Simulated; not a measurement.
**C₂H₁₂N₄Ti: single points with varied inputs**

How do the results and run time of C₂H₁₂N₄Ti respond when the settings are drawn wide?

Program: an electronic-structure code, Gaussian basis. Level of theory: the settings change from run to run. These are calculated values, not measurements.

## 1. The relaxed structure

An earlier PBE0-D4 in a triple-zeta def2 set relaxation fixed the geometry.

SMILES `C[N](C)[Ti]([NH2])([NH2])[NH2]`, 19 atoms, charge 0, spin multiplicity 1.

Atoms are counted from 1 here; the program's logs count them from 0.

Bond lengths: C1–N2 1.437 Å, C1–H8 1.100 Å, C1–H9 1.090 Å, C1–H10 1.100 Å, N2–C3 1.443 Å, N2–Ti4 1.876 Å, C3–H11 1.100 Å, C3–H12 1.096 Å, C3–H13 1.100 Å, Ti4–N5 1.905 Å, Ti4–N6 1.896 Å, Ti4–N7 1.905 Å, N5–H14 1.010 Å, N5–H15 1.011 Å, N6–H16 1.010 Å, N6–H17 1.010 Å, N7–H18 1.011 Å, N7–H19 1.010 Å. Angles: N2–C1–H8 111.4°, N2–C1–H9 110.0°, N2–C1–H10 111.4°, H8–C1–H9 108.4°, H8–C1–H10 107.1°, H9–C1–H10 108.4°, C1–N2–C3 113.7°, C1–N2–Ti4 132.2°, C3–N2–Ti4 114.1°, N2–C3–H11 111.6°, N2–C3–H12 110.8°, N2–C3–H13 111.6°, H11–C3–H12 107.4°, H11–C3–H13 107.6°, H12–C3–H13 107.5°, N2–Ti4–N5 108.0°, N2–Ti4–N6 108.7°, N2–Ti4–N7 107.9° and more.

## 2. B3LYP/def2-TZVP

Options: D3(BJ) dispersion.

Input file in.yaml:

```yaml
crystal:
  periodic: [false, false, false]
  atoms:
    - {symbol: C, position_ang: [1.366554, -1.715244, 0.243411]}
    - {symbol: N, position_ang: [0.755041, -0.508007, -0.238735]}
    - {symbol: C, position_ang: [1.446554, 0.087429, -1.356166]}
    - {symbol: Ti, position_ang: [-0.768785, 0.438052, 0.310171]}
    - {symbol: N, position_ang: [-0.210238, 2.159493, 0.904935]}
    - {symbol: N, position_ang: [-1.552662, -0.471769, 1.777875]}
    - {symbol: N, position_ang: [-2.014889, 0.428898, -1.130795]}
    - {symbol: H, position_ang: [2.399285, -1.536054, 0.577644]}
    - {symbol: H, position_ang: [0.796628, -2.111530, 1.083524]}
    - {symbol: H, position_ang: [1.408761, -2.484685, -0.541793]}
    - {symbol: H, position_ang: [1.487334, -0.594731, -2.218089]}
    - {symbol: H, position_ang: [0.940465, 1.001989, -1.684871]}
    - {symbol: H, position_ang: [2.480542, 0.357832, -1.095990]}
    - {symbol: H, position_ang: [0.747785, 2.474086, 0.960357]}
    - {symbol: H, position_ang: [-0.826794, 2.925081, 1.140431]}
    - {symbol: H, position_ang: [-2.319767, -1.124066, 1.702280]}
    - {symbol: H, position_ang: [-1.385334, -0.241801, 2.746838]}
    - {symbol: H, position_ang: [-2.860101, 0.981104, -1.178803]}
    - {symbol: H, position_ang: [-1.890380, -0.066078, -2.002233]}
basis:
  gaussian: {orbitals: def2-TZVP}
hamiltonian: {xc: {name: B3LYP}, dispersion: d3bj}
```

On the command line:

```
dft run in.yaml --threads 4 --pin off --events-out ev --progress --plain --max-ram 66560MiB --backend cuda --devices 0, --max-vram 37GiB
```

Output:

```text
Functional definition: B3LYP
  name "B3LYP"
  cite "Stephens, Devlin, Chabalowski & Frisch, J. Phys. Chem. 98, 11623 (1994) doi:10.1021/j100096a001"
  cite "Becke, Phys. Rev. A 38, 3098 (1988) doi:10.1103/PhysRevA.38.3098"
  cite "Lee, Yang & Parr, Phys. Rev. B 37, 785 (1988) doi:10.1103/PhysRevB.37.785"
  cite "Vosko, Wilk & Nusair, Can. J. Phys. 58, 1200 (1980) doi:10.1139/p80-159"
  parameter a0 = 0.2
  parameter ax = 0.72
  parameter ac = 0.81
  exchange = (1 - a0 - ax)*slater_x + ax*b88_x + a0*exact_x
  correlation = (1 - ac)*vwn_rpa_c + ac*lyp_c
1971 factors; their error is unknown
mean field evaluation 1: about -31318.1310 eV, gradient 1.3e2 eV
mean field evaluation 2: about -31011.2518 eV, gradient 4.8e2 eV
mean field evaluation 4: about -31343.4343 eV, gradient 7.2e1 eV
mean field evaluation 8: about -31352.3430 eV, gradient 4.0e-1 eV
mean field evaluation 16: about -31352.4328 eV, gradient 1.1e-3 eV
mean field -31352.43281687 eV, -1152.1806545777 hartree, gradient 2.7e-5 eV, S^2 0.000000; 0 other end points of the search recorded, 0 dependent functions left out
reference -31352.43318041 eV, -1152.1806679377 hartree; 37, 37 occupied and 266, 266 virtual orbitals, 1971 factors
Total energy: -31353.25329319 eV, -1152.2108065262 hartree
```

Run time: 4.1 s. Hardware: 1 × H100 (card shared with other runs) with 4 threads of AMD EPYC 7R13, shared host; peak host memory 0.86 GiB.

## 3. PBE-QIDH/cc-pVTZ-DK

Set apart from the defaults: atoms shaken by 0.03 Å.

Input file in.yaml:

```yaml
crystal:
  periodic: [false, false, false]
  atoms:
    - {symbol: C, position_ang: [1.399109, -1.704299, 0.222326]}
    - {symbol: N, position_ang: [0.768679, -0.572652, -0.230722]}
    - {symbol: C, position_ang: [1.440667, 0.074515, -1.367631]}
    - {symbol: Ti, position_ang: [-0.782330, 0.416367, 0.349198]}
    - {symbol: N, position_ang: [-0.199676, 2.175650, 0.881175]}
    - {symbol: N, position_ang: [-1.542436, -0.474161, 1.791701]}
    - {symbol: N, position_ang: [-1.990980, 0.425480, -1.154770]}
    - {symbol: H, position_ang: [2.399971, -1.512964, 0.526584]}
    - {symbol: H, position_ang: [0.783934, -2.095186, 1.073834]}
    - {symbol: H, position_ang: [1.441941, -2.485047, -0.472580]}
    - {symbol: H, position_ang: [1.530728, -0.569401, -2.197068]}
    - {symbol: H, position_ang: [0.945822, 0.978754, -1.757482]}
    - {symbol: H, position_ang: [2.503231, 0.365258, -1.102588]}
    - {symbol: H, position_ang: [0.758439, 2.438966, 0.958650]}
    - {symbol: H, position_ang: [-0.776911, 2.912545, 1.139232]}
    - {symbol: H, position_ang: [-2.303043, -1.136759, 1.737602]}
    - {symbol: H, position_ang: [-1.408942, -0.231301, 2.742990]}
    - {symbol: H, position_ang: [-2.857015, 1.005157, -1.227204]}
    - {symbol: H, position_ang: [-1.921708, -0.063501, -1.971213]}
basis:
  gaussian: {orbitals: cc-pVTZ-DK}
hamiltonian: {xc: {name: PBE-QIDH}}
```

Same command.

Output, shortened:

```text
Functional definition: PBE-QIDH
  name "PBE-QIDH"
  cite "Brémond, Sancho-García, Pérez-Jiménez & Adamo, J. Chem. Phys. 141, 031101 (2014) doi:10.1063/1.4890314"
  cite "Perdew, Burke & Ernzerhof, Phys. Rev. Lett. 77, 3865 (1996) doi:10.1103/PhysRevLett.77.3865"
[...]
2499 factors; integrals over basis functions are off by at most 1.0e-3 eV
[...]
mean field -31437.09362052 eV, -1155.2918817269 hartree, gradient 3.5e-6 eV, S^2 0.000000; 0 other end points of the search recorded, 0 dependent functions left out
11 core orbitals not correlated: weight in the atoms' cores, before any rotation towards them, 1.000 or more for the frozen orbitals, at most 0.000 for the correlated occupied ones
reference -31437.09364446 eV, -1155.2918826065 hartree; 26, 26 occupied and 379, 379 virtual orbitals, 2499 factors
second order -51.85685668 eV of doubles, -0.00000000 eV of singles
Total energy: -31454.37926335 eV, -1155.9271173841 hartree
Relativity: scalar
```

Wall time 7.5 s (1 × H100 (card shared with other runs) with 4 threads of AMD EPYC 7R13, shared host); peak host memory 2 GiB.

## 4. BHLYP/ANO-RCC-VTZP

Options: D3(BJ) with three-body dispersion.

Input file in.yaml:

```yaml
crystal:
  periodic: [false, false, false]
  atoms:
    - {symbol: C, position_ang: [1.366554, -1.715244, 0.243411]}
    - {symbol: N, position_ang: [0.755041, -0.508007, -0.238735]}
    - {symbol: C, position_ang: [1.446554, 0.087429, -1.356166]}
    - {symbol: Ti, position_ang: [-0.768785, 0.438052, 0.310171]}
    - {symbol: N, position_ang: [-0.210238, 2.159493, 0.904935]}
    - {symbol: N, position_ang: [-1.552662, -0.471769, 1.777875]}
    - {symbol: N, position_ang: [-2.014889, 0.428898, -1.130795]}
    - {symbol: H, position_ang: [2.399285, -1.536054, 0.577644]}
    - {symbol: H, position_ang: [0.796628, -2.111530, 1.083524]}
    - {symbol: H, position_ang: [1.408761, -2.484685, -0.541793]}
    - {symbol: H, position_ang: [1.487334, -0.594731, -2.218089]}
    - {symbol: H, position_ang: [0.940465, 1.001989, -1.684871]}
    - {symbol: H, position_ang: [2.480542, 0.357832, -1.095990]}
    - {symbol: H, position_ang: [0.747785, 2.474086, 0.960357]}
    - {symbol: H, position_ang: [-0.826794, 2.925081, 1.140431]}
    - {symbol: H, position_ang: [-2.319767, -1.124066, 1.702280]}
    - {symbol: H, position_ang: [-1.385334, -0.241801, 2.746838]}
    - {symbol: H, position_ang: [-2.860101, 0.981104, -1.178803]}
    - {symbol: H, position_ang: [-1.890380, -0.066078, -2.002233]}
basis:
  gaussian: {orbitals: ANO-RCC-VTZP}
hamiltonian: {xc: {name: BHLYP}, dispersion: d3bjatm}
output: {forces: true}
```

Same command.

Output, shortened:

```text
Functional definition: BHLYP
  name "BHLYP"
  cite "Becke, J. Chem. Phys. 98, 1372 (1993) doi:10.1063/1.464304"
  cite "Becke, Phys. Rev. A 38, 3098 (1988) doi:10.1103/PhysRevA.38.3098"
  cite "Lee, Yang & Parr, Phys. Rev. B 37, 785 (1988) doi:10.1103/PhysRevB.37.785"
[...]
2995 factors; their error is unknown
[...]
mean field -31468.76275721 eV, -1156.4557010339 hartree, gradient 1.8e-5 eV, S^2 0.000000; 0 other end points of the search recorded, 0 dependent functions left out
[...]
reference -31468.76302748 eV, -1156.4557109663 hartree; 37, 37 occupied and 370, 370 virtual orbitals, 2995 factors
Total energy: -31469.42434344 eV, -1156.4800138793 hartree
Relativity: scalar
Atom 0 at     1.366554    -1.715244     0.243411 Å, force     0.109966    -0.245172     0.110694 eV/Å
Atom 1 at     0.755041    -0.508007    -0.238735 Å, force    -0.072497     0.112813    -0.031457 eV/Å
[...]
Atom 9 at     1.408761    -2.484685    -0.541793 Å, force    -0.023577     0.244291     0.241588 eV/Å
Atom 10 at     1.487334    -0.594731    -2.218089 Å, force    -0.018217     0.212411     0.274845 eV/Å
Atom 11 at     0.940465     1.001989    -1.684871 Å, force     0.176900    -0.299796     0.098338 eV/Å
Atom 12 at     2.480542     0.357832    -1.095990 Å, force    -0.328956    -0.085378    -0.075936 eV/Å
Atom 13 at     0.747785     2.474086     0.960357 Å, force    -0.387141    -0.117285    -0.020476 eV/Å
Atom 14 at    -0.826794     2.925081     1.140431 Å, force     0.259779    -0.298681    -0.088407 eV/Å
Atom 15 at    -2.319767    -1.124066     1.702280 Å, force     0.314394     0.255335     0.047694 eV/Å
Atom 16 at    -1.385334    -0.241801     2.746838 Å, force    -0.073371    -0.111231    -0.385666 eV/Å
Atom 17 at    -2.860101     0.981104    -1.178803 Å, force     0.333854    -0.229416     0.006873 eV/Å
Atom 18 at    -1.890380    -0.066078    -2.002233 Å, force    -0.058163     0.202605     0.345966 eV/Å
Dipole moment:     0.024698     0.047705    -0.060221 e Å
```

Wall time 11 s (1 × H100 (card shared with other runs) with 4 threads of AMD EPYC 7R13, shared host); peak host memory 1.7 GiB.

Largest force 0.408 eV/Å, dipole 0.39 D.

## 5. r2SCAN50/aug-pcseg-2

This run has D4 dispersion, the search for lower states set to off.

in.yaml: that of step 4 with these lines changed.

```diff
@@ -23,4 +23,5 @@
 basis:
-  gaussian: {orbitals: ANO-RCC-VTZP}
-hamiltonian: {xc: {name: BHLYP}, dispersion: d3bjatm}
+  gaussian: {orbitals: aug-pcseg-2}
+hamiltonian: {xc: {name: r2SCAN50}, dispersion: d4}
+scf: {lower_state_search: off}
 output: {forces: true}
```

Launched as before.

Output, shortened:

```text
Functional definition: r2SCAN50
  name "r2SCAN50"
  cite "Bursch, Neugebauer, Ehlert & Grimme, J. Chem. Phys. 156, 134105 (2022) doi:10.1063/5.0086040"
  cite "Furness, Kaplan, Ning, Perdew & Sun, J. Phys. Chem. Lett. 11, 8208 (2020) doi:10.1021/acs.jpclett.0c02405"
  cite "Furness, Kaplan, Ning, Perdew & Sun, J. Phys. Chem. Lett. 11, 9248 (2020) doi:10.1021/acs.jpclett.0c03077"
  parent r2scan
[...]
2712 factors; their error is unknown
[...]
mean field -31342.39537928 eV, -1151.8117855498 hartree, gradient 8.2e-6 eV, S^2 0.000000; 0 other end points of the search recorded, 0 dependent functions left out
[...]
reference -31342.39539927 eV, -1151.8117862846 hartree; 37, 37 occupied and 596, 596 virtual orbitals, 2712 factors
Total energy: -31342.56602864 eV, -1151.8180567982 hartree
Atom 0 at     1.366554    -1.715244     0.243411 Å, force     0.036740    -0.040764     0.002226 eV/Å
[...]
Atom 11 at     0.940465     1.001989    -1.684871 Å, force     0.159397    -0.288719     0.104381 eV/Å
Atom 12 at     2.480542     0.357832    -1.095990 Å, force    -0.352194    -0.091559    -0.075990 eV/Å
Atom 13 at     0.747785     2.474086     0.960357 Å, force    -0.475698    -0.156180    -0.028834 eV/Å
Atom 14 at    -0.826794     2.925081     1.140431 Å, force     0.312657    -0.378176    -0.115990 eV/Å
Atom 15 at    -2.319767    -1.124066     1.702280 Å, force     0.384270     0.320612     0.042467 eV/Å
Atom 16 at    -1.385334    -0.241801     2.746838 Å, force    -0.083472    -0.121516    -0.480435 eV/Å
Atom 17 at    -2.860101     0.981104    -1.178803 Å, force     0.419846    -0.277682     0.018835 eV/Å
Atom 18 at    -1.890380    -0.066078    -2.002233 Å, force    -0.061335     0.246516     0.432550 eV/Å
Dipole moment:     0.028142     0.045767    -0.061677 e Å
Checks for a lower state left out: stability, starts, cluster_reference, orbital_swaps, neighbouring_geometries, increment
```

Wall time 9 s (1 × H100 (card shared with other runs) with 4 threads of AMD EPYC 7R13, shared host); peak host memory 1.4 GiB.

Largest force 0.504 eV/Å, dipole 0.39 D.

(Part 1 of 2 ends here.)
